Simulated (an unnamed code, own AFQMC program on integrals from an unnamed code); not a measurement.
# BGeH (triplet): quantum Monte Carlo beside coupled cluster at angle Ge1–B2–H3 = 123.3°, cc-pVDZ

How near does AFQMC come to the top of the ladder for BGeH (triplet)?

Computed with the unnamed code, Gaussian basis, and an in-house AFQMC program on its integrals; all values are calculated. Level: cc-pVDZ, frozen cores.

The runs, in order: PBE (unrestricted); r2SCAN (unrestricted); PBE0 (unrestricted); B3LYP (unrestricted); wB97M-V (unrestricted); B2PLYP (unrestricted); CCSD(T) on UHF; CCSDT(Q) on UHF; Phaseless AFQMC, CISD trial on UHF; Free-projection AFQMC, CISD trial on UHF; CCSD(T) on ROHF; CCSDT(Q) on ROHF; Phaseless AFQMC, single-determinant trial on ROHF; Free-projection AFQMC, CISD trial on ROHF.

8 further runs of the same task are left out: 8 that didn't finish.

**1. What is computed**

The geometry derives from a PBE0/def2-TZVP stationary point (not a proven minimum). One angle is set to the value named; bond lengths are kept. No spin-orbit coupling is included. The filled d shell of Ge may be among the frozen orbitals whatever the setting's name suggests; the logs give the count.

3 atoms, charge 0, spin multiplicity 3.

Atoms are counted from 1 here; the program's logs count them from 0.

Bond lengths: Ge1–B2 1.940 Å, B2–H3 1.189 Å. Angles: Ge1–B2–H3 123.3°.

As a file:

```
Ge    0.1222    0.0000    0.2514
B    -0.7992    0.0000   -1.4562
H    -0.2348    0.0000   -2.5021
```

**2. PBE (unrestricted)**

File in.yaml:

```yaml
crystal:
  periodic: [false, false, false]
  atoms:
    - {symbol: Ge, position_ang: [0.122199, 0.000000, 0.251440]}
    - {symbol: B, position_ang: [-0.799175, 0.000000, -1.456166]}
    - {symbol: H, position_ang: [-0.234799, 0.000000, -2.502138]}
basis:
  gaussian: {orbitals: cc-pVDZ}
magnetization: {spin_polarized: true, initial_magnetization: 2}
hamiltonian: {xc: {name: PBE}}
output: {orbitals: {seedname: orbitals}}
```

Launch:

```console
$ dft run in.yaml --threads 1 --pin off --events-out ev --progress --plain --max-ram 1382MiB
```

Log:

```text
Functional definition: PBE
  name "PBE"
  cite "Perdew, Burke & Ernzerhof, Phys. Rev. Lett. 77, 3865 (1996) doi:10.1103/PhysRevLett.77.3865"
  parent pbe
  parameter kappa = 0.804
  parameter beta = 0.06672455060314922
  exchange = pbe_x(kappa = kappa, mu = beta*pi^2/3)
  correlation = pbe_c(beta = beta)
587 factors; their error is unknown
mean field evaluation 1: about -57193.0403 eV, gradient 2.1e1 eV
mean field evaluation 2: about -57171.9965 eV, gradient 4.6e1 eV
mean field evaluation 4: about -57196.5315 eV, gradient 4.3e0 eV
mean field evaluation 8: about -57196.7017 eV, gradient 9.2e-2 eV
mean field evaluation 16: about -57194.8593 eV, gradient 4.0e0 eV
mean field -57196.70182560 eV, -2101.9400227740 hartree, gradient 8.7e-5 eV, S^2 2.015352; 0 other end points of the search recorded, 0 dependent functions left out
reference -57196.70185159 eV, -2101.9400237289 hartree; 20, 18 occupied and 26, 28 virtual orbitals, 587 factors
Total energy: -57196.70185159 eV, -2101.9400237289 hartree
```

It took 0.66 s on 1 thread of Intel Xeon 6975P-C (Granite Rapids), shared host.

From the report: ⟨S²⟩ of the determinant 2.015 (pure triplet: 2.00).

**3. r2SCAN (unrestricted)**

Edit in.yaml of step 2 so:

```diff
@@ -9,3 +9,2 @@
 magnetization: {spin_polarized: true, initial_magnetization: 2}
-hamiltonian: {xc: {name: PBE}}
-output: {orbitals: {seedname: orbitals}}
+hamiltonian: {xc: {name: r2SCAN}}
```

Launched as before.

Log:

```text
Functional definition: r2SCAN
  name "r2SCAN"
  cite "Furness, Kaplan, Ning, Perdew & Sun, J. Phys. Chem. Lett. 11, 8208 (2020) doi:10.1021/acs.jpclett.0c02405"
  cite "Furness, Kaplan, Ning, Perdew & Sun, J. Phys. Chem. Lett. 11, 9248 (2020) doi:10.1021/acs.jpclett.0c03077"
  parent r2scan
  parameter k0 = 0.174
  parameter k1 = 0.065
  parameter a1 = 4.9479
  exchange = r2scan_x(k0 = k0, k1 = k1, a1 = a1)
  correlation = r2scan_c
587 factors; their error is unknown
mean field evaluation 1: about -57203.0681 eV, gradient 1.7e1 eV
mean field evaluation 2: about -57193.5414 eV, gradient 3.3e1 eV
mean field evaluation 4: about -57205.5785 eV, gradient 2.2e0 eV
mean field evaluation 8: about -57205.6286 eV, gradient 1.1e-1 eV
mean field evaluation 16: about -57205.6139 eV, gradient 2.7e-4 eV
mean field -57205.61388410 eV, -2102.2675348829 hartree, gradient 7.2e-5 eV, S^2 2.047141; 0 other end points of the search recorded, 0 dependent functions left out
reference -57205.61389343 eV, -2102.2675352259 hartree; 20, 18 occupied and 26, 28 virtual orbitals, 587 factors
Total energy: -57205.61389343 eV, -2102.2675352259 hartree
```

Run time: 1.5 s. Hardware: 1 thread of Intel Xeon 6975P-C (Granite Rapids), shared host.

From the report: ⟨S²⟩ of the determinant 2.047 (pure triplet: 2.00).

**4. PBE0 (unrestricted)**

Edit in.yaml of step 3 so:

```diff
@@ -9,2 +9,3 @@
 magnetization: {spin_polarized: true, initial_magnetization: 2}
-hamiltonian: {xc: {name: r2SCAN}}
+hamiltonian: {xc: {name: PBE0}}
+output: {orbitals: {seedname: orbitals}}
```

Same command.

Log:

```text
Functional definition: PBE0
  name "PBE0"
  cite "Adamo & Barone, J. Chem. Phys. 110, 6158 (1999) doi:10.1063/1.478522"
  cite "Perdew, Burke & Ernzerhof, Phys. Rev. Lett. 77, 3865 (1996) doi:10.1103/PhysRevLett.77.3865"
  parent pbe
  parameter a = 0.25
  parameter kappa = 0.804
  parameter beta = 0.06672455060314922
  exchange = (1 - a)*pbe_x(kappa = kappa, mu = beta*pi^2/3) + a*exact_x
  correlation = pbe_c(beta = beta)
506 factors; integrals over basis functions are off by at most 6.1e-4 eV
mean field evaluation 1: about -57196.3325 eV, gradient 1.5e1 eV
mean field evaluation 2: about -57193.0177 eV, gradient 2.3e1 eV
mean field evaluation 4: about -57198.2123 eV, gradient 7.9e-1 eV
mean field evaluation 8: about -57198.2528 eV, gradient 1.3e-1 eV
mean field evaluation 16: about -57198.2542 eV, gradient 3.4e-4 eV
mean field -57198.25419472 eV, -2101.9970712869 hartree, gradient 4.0e-5 eV, S^2 2.031296; 0 other end points of the search recorded, 0 dependent functions left out
reference -57198.25421433 eV, -2101.9970720076 hartree; 20, 18 occupied and 26, 28 virtual orbitals, 506 factors
Total energy: -57198.25421433 eV, -2101.9970720076 hartree
```

Wall time 0.84 s (1 thread of Intel Xeon 6975P-C (Granite Rapids), shared host).

From the report: ⟨S²⟩ of the determinant 2.031 (pure triplet: 2.00).

**5. B3LYP (unrestricted)**

Edit in.yaml of step 4 so:

```diff
@@ -9,3 +9,2 @@
 magnetization: {spin_polarized: true, initial_magnetization: 2}
-hamiltonian: {xc: {name: PBE0}}
-output: {orbitals: {seedname: orbitals}}
+hamiltonian: {xc: {name: B3LYP}}
```

Launched as before.

Log (excerpt; [...] marks lines left out):

```text
Functional definition: B3LYP
  name "B3LYP"
  cite "Stephens, Devlin, Chabalowski & Frisch, J. Phys. Chem. 98, 11623 (1994) doi:10.1021/j100096a001"
  cite "Becke, Phys. Rev. A 38, 3098 (1988) doi:10.1103/PhysRevA.38.3098"
  cite "Lee, Yang & Parr, Phys. Rev. B 37, 785 (1988) doi:10.1103/PhysRevB.37.785"
  cite "Vosko, Wilk & Nusair, Can. J. Phys. 58, 1200 (1980) doi:10.1139/p80-159"
[...]
506 factors; integrals over basis functions are off by at most 6.1e-4 eV
[...]
mean field -57207.79712757 eV, -2102.3477676007 hartree, gradient 8.0e-5 eV, S^2 2.018939; 0 other end points of the search recorded, 0 dependent functions left out
reference -57207.79730172 eV, -2102.3477740006 hartree; 20, 18 occupied and 26, 28 virtual orbitals, 506 factors
Total energy: -57207.79730172 eV, -2102.3477740006 hartree
```

It took 0.84 s on 1 thread of Intel Xeon 6975P-C (Granite Rapids), shared host.

From the report: ⟨S²⟩ of the determinant 2.019 (pure triplet: 2.00).

**6. wB97M-V (unrestricted)**

Edit in.yaml of step 5 so:

```diff
@@ -9,2 +9,3 @@
 magnetization: {spin_polarized: true, initial_magnetization: 2}
-hamiltonian: {xc: {name: B3LYP}}
+hamiltonian: {xc: {name: wB97M-V}}
+output: {orbitals: {seedname: orbitals}}
```

Same command.

Log (excerpt; [...] marks lines left out):

```text
Functional definition: wB97M-V
  name "wB97M-V"
  cite "Mardirossian & Head-Gordon, J. Chem. Phys. 144, 214110 (2016) doi:10.1063/1.4952647"
  cite "Becke, J. Chem. Phys. 107, 8554 (1997) doi:10.1063/1.475007"
  cite "Vydrov & Van Voorhis, J. Chem. Phys. 133, 244103 (2010) doi:10.1063/1.3521275"
  # Of w^i u^j: cxij and so on, Table III.
[...]
  gx(w, u) = 1 - cx + cx01*u + cx10*w
  gss(w, u) = css00 + css04*u^4 + css10*w + css20*w^2 + css43*w^4*u^3
  gos(w, u) = cos00 + cos10*w + (cos20 + cos21*u)*w^2 + (cos60 + cos61*u)*w^6
[...]
      + integral(e_c_pw_mod_opposite_spin*gos(b97_w_opposite, b97_u_opposite)) + vv10(b, c)
506 factors; integrals over basis functions are off by at most 6.1e-4 eV
148 factors; integrals over basis functions are off by at most 9.9e-6 eV
[...]
mean field -57202.80221240 eV, -2102.1642078539 hartree, gradient 6.2e-5 eV, S^2 2.023361; 0 other end points of the search recorded, 0 dependent functions left out
reference -57202.80224161 eV, -2102.1642089273 hartree; 20, 18 occupied and 26, 28 virtual orbitals, 506 factors
Total energy: -57202.80224161 eV, -2102.1642089273 hartree
```

Wall time 3.4 s (1 thread of Intel Xeon 6975P-C (Granite Rapids), shared host).

From the report: ⟨S²⟩ of the determinant 2.023 (pure triplet: 2.00).

**7. B2PLYP (unrestricted)**

Edit in.yaml of step 6 so:

```diff
@@ -9,3 +9,3 @@
 magnetization: {spin_polarized: true, initial_magnetization: 2}
-hamiltonian: {xc: {name: wB97M-V}}
-output: {orbitals: {seedname: orbitals}}
+hamiltonian: {xc: {name: B2PLYP}}
+correlation: {electrons: outside_noble_gas}
```

The command is unchanged.

Log (excerpt; [...] marks lines left out):

```text
Functional definition: B2PLYP
  name "B2PLYP"
  cite "Grimme, J. Chem. Phys. 124, 034108 (2006) doi:10.1063/1.2148954"
  cite "Becke, Phys. Rev. A 38, 3098 (1988) doi:10.1103/PhysRevA.38.3098"
  cite "Lee, Yang & Parr, Phys. Rev. B 37, 785 (1988) doi:10.1103/PhysRevB.37.785"
[...]
506 factors; integrals over basis functions are off by at most 6.1e-4 eV
[...]
mean field -57192.93305241 eV, -2101.8015229136 hartree, gradient 1.5e-6 eV, S^2 2.052729; 2 other end points of the search recorded, 0 dependent functions left out
15 core orbitals not correlated: weight in the atoms' cores, before any rotation towards them, 0.999 or more for the frozen orbitals, at most 0.000 for the correlated occupied ones
reference -57192.93316468 eV, -2101.8015270393 hartree; 5, 3 occupied and 26, 28 virtual orbitals, 506 factors
second order -4.41495135 eV of doubles, -0.00000000 eV of singles
Total energy: -57194.12520154 eV, -2101.8453335861 hartree
```

Wall time 1.1 s (1 thread of Intel Xeon 6975P-C (Granite Rapids), shared host).

From the report: ⟨S²⟩ of the determinant 2.053 (pure triplet: 2.00).

**8. CCSD(T) on UHF**

Edit in.yaml of step 7 so:

```diff
@@ -9,3 +9,2 @@
 magnetization: {spin_polarized: true, initial_magnetization: 2}
-hamiltonian: {xc: {name: B2PLYP}}
-correlation: {electrons: outside_noble_gas}
+correlation: {method: ccsd_t, electrons: outside_noble_gas, hamiltonian_folder: ham}
```

Launched as before.

Log (excerpt; [...] marks lines left out):

```text
Functional definition: HF
  name "HF"
  cite "Fock, Z. Phys. 61, 126 (1930) doi:10.1007/BF01340294"
  parent pbe
[...]
506 factors; integrals over basis functions are off by at most 6.1e-4 eV
[...]
mean field -57157.53557224 eV, -2100.5006895108 hartree, gradient 1.6e-6 eV, S^2 2.172313; 5 other end points of the search recorded, 0 dependent functions left out
determinant -57157.53557224 eV, -2100.5006895108 hartree, with singles and doubles -57161.69194830 eV, -2100.6534335137 hartree
determinant -57155.75799550 eV, -2100.4353647703 hartree, with singles and doubles -57159.70824600 eV, -2100.5805337987 hartree
determinant -57155.72252531 eV, -2100.4340612650 hartree, with singles and doubles -57159.53512400 eV, -2100.5741716825 hartree
determinant -57155.61715597 eV, -2100.4301890130 hartree, with singles and doubles -57159.92380942 eV, -2100.5884556081 hartree
15 core orbitals not correlated: weight in the atoms' cores, before any rotation towards them, 1.000 or more for the frozen orbitals, at most 0.000 for the correlated occupied ones
reference -57157.53557224 eV, -2100.5006895108 hartree; 5, 3 occupied and 26, 28 virtual orbitals, 506 factors
second order -3.19525989 eV of doubles, -0.00000000 eV of singles
cycle   1  -4.15713701 eV  change   -7.6e-4 eV  update   4.1e-3
[...]
cycle  12  -4.16518091 eV  change    3.3e-6 eV  update   2.2e-6
perturbative correction -0.17002789 eV, -0.0062484096 hartree
Total energy: -57161.87078104 eV, -2100.6600054956 hartree
```

Wall time 1.8 s (1 thread of Intel Xeon 6975P-C (Granite Rapids), shared host).

From the report: ⟨S²⟩ of the determinant 2.172 (pure triplet: 2.00); correlation -4.3352 eV; T1 0.056; largest double amplitude 0.08.

This run also writes the integrals to the folder ham.

**9. CCSDT(Q) on UHF**

Edit in.yaml of step 8 so:

```diff
@@ -9,2 +9,2 @@
 magnetization: {spin_polarized: true, initial_magnetization: 2}
-correlation: {method: ccsd_t, electrons: outside_noble_gas, hamiltonian_folder: ham}
+correlation: {method: ccsdt_q, electrons: outside_noble_gas}
```

Same command.

Log (excerpt; [...] marks lines left out):

```text
Functional definition: HF
  name "HF"
  cite "Fock, Z. Phys. 61, 126 (1930) doi:10.1007/BF01340294"
  parent pbe
[...]
872 factors; integrals over basis functions are off by at most 2.1e-7 eV
[...]
mean field -57157.53561381 eV, -2100.5006910382 hartree, gradient 1.5e-6 eV, S^2 2.172313; 4 other end points of the search recorded, 0 dependent functions left out
determinant -57157.53561381 eV, -2100.5006910382 hartree, with singles and doubles -57161.69198907 eV, -2100.6534350120 hartree
determinant -57155.72256362 eV, -2100.4340626729 hartree, with singles and doubles -57159.53518160 eV, -2100.5741737994 hartree
determinant -57155.61720721 eV, -2100.4301908964 hartree, with singles and doubles -57159.92385322 eV, -2100.5884572177 hartree
15 core orbitals not correlated: weight in the atoms' cores, before any rotation towards them, 1.000 or more for the frozen orbitals, at most 0.000 for the correlated occupied ones
reference -57157.53561381 eV, -2100.5006910382 hartree; 5, 3 occupied and 26, 28 virtual orbitals, 872 factors
second order -3.19526907 eV of doubles, -0.00000000 eV of singles
cycle   1  -3.77248011 eV  change   -5.8e-1 eV  update   8.9e-2
[...]
cycle  25  -4.38977684 eV  change    4.1e-7 eV  update   2.0e-7
perturbative correction -0.01354739 eV, -0.0004978575 hartree
Total energy: -57161.93893803 eV, -2100.6625102189 hartree
```

It took 7.5 s on 1 thread of Intel Xeon 6975P-C (Granite Rapids), shared host.

From the report: ⟨S²⟩ of the determinant 2.172 (pure triplet: 2.00); correlation -4.4033 eV; T1 0.065; largest double amplitude 0.10.

**10. Phaseless AFQMC, CISD trial on UHF**

It reads the integrals that the CCSD(T) run on this determinant wrote.

Launch:

```console
$ afqmc ham --method phaseless --trial cisd --walkers 60 --populations 1 --least-time 40 --time-step 0.005 --steps-per-block 50 --equilibration-blocks 28 --max-blocks 300 --target-error 0.00034 --factor-cut 1e-05 --start spin_pure --seed 6102 --release-times 0.24,0.51,0.99,1.62,2.4 --release-step 0.03 --release-every 4 --taylor-order 6
```

Log:

```text
orbitals 31  electrons 5 3  factors 240 of 506
reference energy -2100.50068951 Eh
CCSD correlation -0.15306752 Eh in 18 cycles, weight of the determinant in the CISD state 0.8392
energy of the start -2100.648822 Eh
 block  time / (1/Eh)  mean weight  energy / Eh
     1     0.250  0.9990  -2100.649244
     2     0.500  0.9992  -2100.651071
     3     0.750  1.0000  -2100.653551
     4     1.000  1.0002  -2100.655383
     5     1.250  0.9999  -2100.655961
     6     1.500  0.9993  -2100.657047
     7     1.750  1.0001  -2100.657459
     8     2.000  0.9998  -2100.659806
     9     2.250  1.0005  -2100.658735
    10     2.500  0.9996  -2100.663276
    17     4.250  0.9993  -2100.658616
    25     6.250  0.9995  -2100.658444
    33     8.250  1.0007  -2100.664792
    41    10.250  1.0007  -2100.660057
    49    12.250  1.0000  -2100.656785
    57    14.250  0.9995  -2100.663892
    65    16.250  0.9996  -2100.659325
    73    18.250  1.0002  -2100.653517
    81    20.250  1.0007  -2100.658186
    89    22.250  0.9990  -2100.660977
    97    24.250  0.9997  -2100.661338
   105    26.250  1.0015  -2100.658306
   113    28.250  0.9992  -2100.659532
   121    30.250  0.9980  -2100.673472
   129    32.250  1.0011  -2100.664743
   137    34.250  0.9998  -2100.661944
   145    36.250  1.0001  -2100.660822
   153    38.250  0.9996  -2100.660011
   161    40.250  1.0012  -2100.663695
   169    42.250  1.0006  -2100.659682
   177    44.250  0.9982  -2100.658527
   185    46.250  1.0005  -2100.670203
   193    48.250  1.0007  -2100.659951
   201    50.250  0.9990  -2100.663725
   209    52.250  0.9997  -2100.664050
   217    54.250  0.9988  -2100.662926
   225    56.250  1.0011  -2100.663592
   233    58.250  1.0000  -2100.657784
   241    60.250  0.9990  -2100.659734
   249    62.250  1.0003  -2100.660148
   257    64.250  1.0004  -2100.666173
   265    66.250  1.0002  -2100.660017
   273    68.250  1.0000  -2100.665185
   281    70.250  0.9993  -2100.664703
   289    72.250  1.0010  -2100.664174
   297    74.250  1.0015  -2100.663865
   305    76.250  0.9987  -2100.662149
   313    78.250  1.0001  -2100.656466
   321    80.250  0.9988  -2100.666623
blocks merged  error / Eh  count
     1  0.000228  300
     2  0.000300  150
     4  0.000374  75
     8  0.000461  37
    16  0.000573  18
    32  0.000510  9
released: time / (1/Eh)  energy / Eh  error  mean overlap
  0.24  -2100.661549  0.000632  0.9992
  0.51  -2100.661944  0.000502  0.9908
  0.99  -2100.661985  0.000368  0.9924
  1.62  -2100.661605  0.000359  0.9973
  2.40  -2100.662157  0.000452  0.9885
energy -2100.661020 +/- 0.000573 Eh
```

Energy -57161.8984 ± 0.0156 eV. Caveats: constraint bias not in the error; error above the target.

**11. Free-projection AFQMC, CISD trial on UHF**

It reads the integrals that the CCSD(T) run on this determinant wrote.

Launch:

```console
$ afqmc ham --method free --trial cisd --walkers 60 --time-step 0.03 --max-blocks 80 --target-error 0.00034 --factor-cut 1e-05 --seed 9037 --times 0,0.3,0.6,1.2,1.8,2.4,3.6,4.8,6 --taylor-order 8
```

Log:

```text
orbitals 31  electrons 5 3  factors 240 of 506
reference energy -2100.50068951 Eh
CCSD correlation -0.15306752 Eh in 18 cycles, weight of the determinant in the CISD state 0.8392
repeat  energy at the last time / Eh  error
    10  -2100.662295  0.001806
    20  -2100.662999  0.001014
    30  -2100.662380  0.000785
    40  -2100.661918  0.000769
    50  -2100.661900  0.000727
    60  -2100.661518  0.000610
    70  -2100.661589  0.000574
    80  -2100.661778  0.000539
time / (1/Eh)  energy / Eh  error  mean overlap
  0.00  -2100.653547  0.000121  1.1897
  0.30  -2100.656783  0.000155  1.1903
  0.60  -2100.658594  0.000186  1.1925
  1.20  -2100.660048  0.000212  1.2165
  1.80  -2100.661398  0.000287  1.2065
  2.40  -2100.661205  0.000312  1.2382
  3.60  -2100.661854  0.000411  1.2576
  4.80  -2100.662229  0.000491  1.2422
  6.00  -2100.661778  0.000539  1.2991
energy -2100.661778 +/- 0.000539 Eh
```

Hardware: 1 thread of Intel Xeon 6975P-C (Granite Rapids), shared host.

Energy -57161.9190 ± 0.0147 eV. Caveats: remainder of the start not in the error; start is not spin pure; error above the target.

**12. CCSD(T) on ROHF**

Edit in.yaml of step 9 so:

```diff
@@ -8,3 +8,3 @@
   gaussian: {orbitals: cc-pVDZ}
-magnetization: {spin_polarized: true, initial_magnetization: 2}
-correlation: {method: ccsdt_q, electrons: outside_noble_gas}
+magnetization: {spin_polarized: false, initial_magnetization: 2}
+correlation: {method: ccsd_t, electrons: outside_noble_gas, hamiltonian_folder: ham}
```

Launch:

```console
$ dft run in.yaml --threads 1 --pin off --events-out ev --progress --plain --max-ram 1382MiB
```

Log (excerpt; [...] marks lines left out):

```text
Functional definition: HF
  name "HF"
  cite "Fock, Z. Phys. 61, 126 (1930) doi:10.1007/BF01340294"
  parent pbe
[...]
506 factors; integrals over basis functions are off by at most 6.1e-4 eV
[...]
mean field -57157.27849611 eV, -2100.4912421370 hartree, gradient 1.2e-6 eV, S^2 2.000000; 9 other end points of the search recorded, 0 dependent functions left out
[...]
determinant -57157.27849611 eV, -2100.4912421370 hartree, with singles and doubles -57161.68424579 eV, -2100.6531504517 hartree
determinant -57155.59499071 eV, -2100.4293744547 hartree, with singles and doubles -57159.52866284 eV, -2100.5739342395 hartree
determinant -57155.24541671 eV, -2100.4165278472 hartree, with singles and doubles -57159.93773706 eV, -2100.5889674395 hartree
determinant -57154.55150720 eV, -2100.3910271433 hartree, with singles and doubles -57158.72974596 eV, -2100.5445745855 hartree
determinant -57154.41628565 eV, -2100.3860578430 hartree, with singles and doubles -57159.20586964 eV, -2100.5620718080 hartree
15 core orbitals not correlated: weight in the atoms' cores, before any rotation towards them, 0.999 or more for the frozen orbitals, at most 0.000 for the correlated occupied ones
reference -57157.27849611 eV, -2100.4912421370 hartree; 5, 3 occupied and 26, 28 virtual orbitals, 506 factors
second order -3.39839438 eV of doubles, -0.07716475 eV of singles
cycle   1  -4.40717444 eV  change   -1.4e-3 eV  update   5.1e-3
[...]
cycle  11  -4.41622181 eV  change   -2.6e-6 eV  update   4.3e-6
perturbative correction -0.17667804 eV, -0.0064927984 hartree
Total energy: -57161.87139596 eV, -2100.6600280935 hartree
```

It took 2.3 s on 1 thread of Intel Xeon 6975P-C (Granite Rapids), shared host.

From the report: correlation -4.5929 eV; T1 0.073; largest double amplitude 0.09.

This run also writes the integrals to the folder ham.

(Continued in part 2 of 2.)
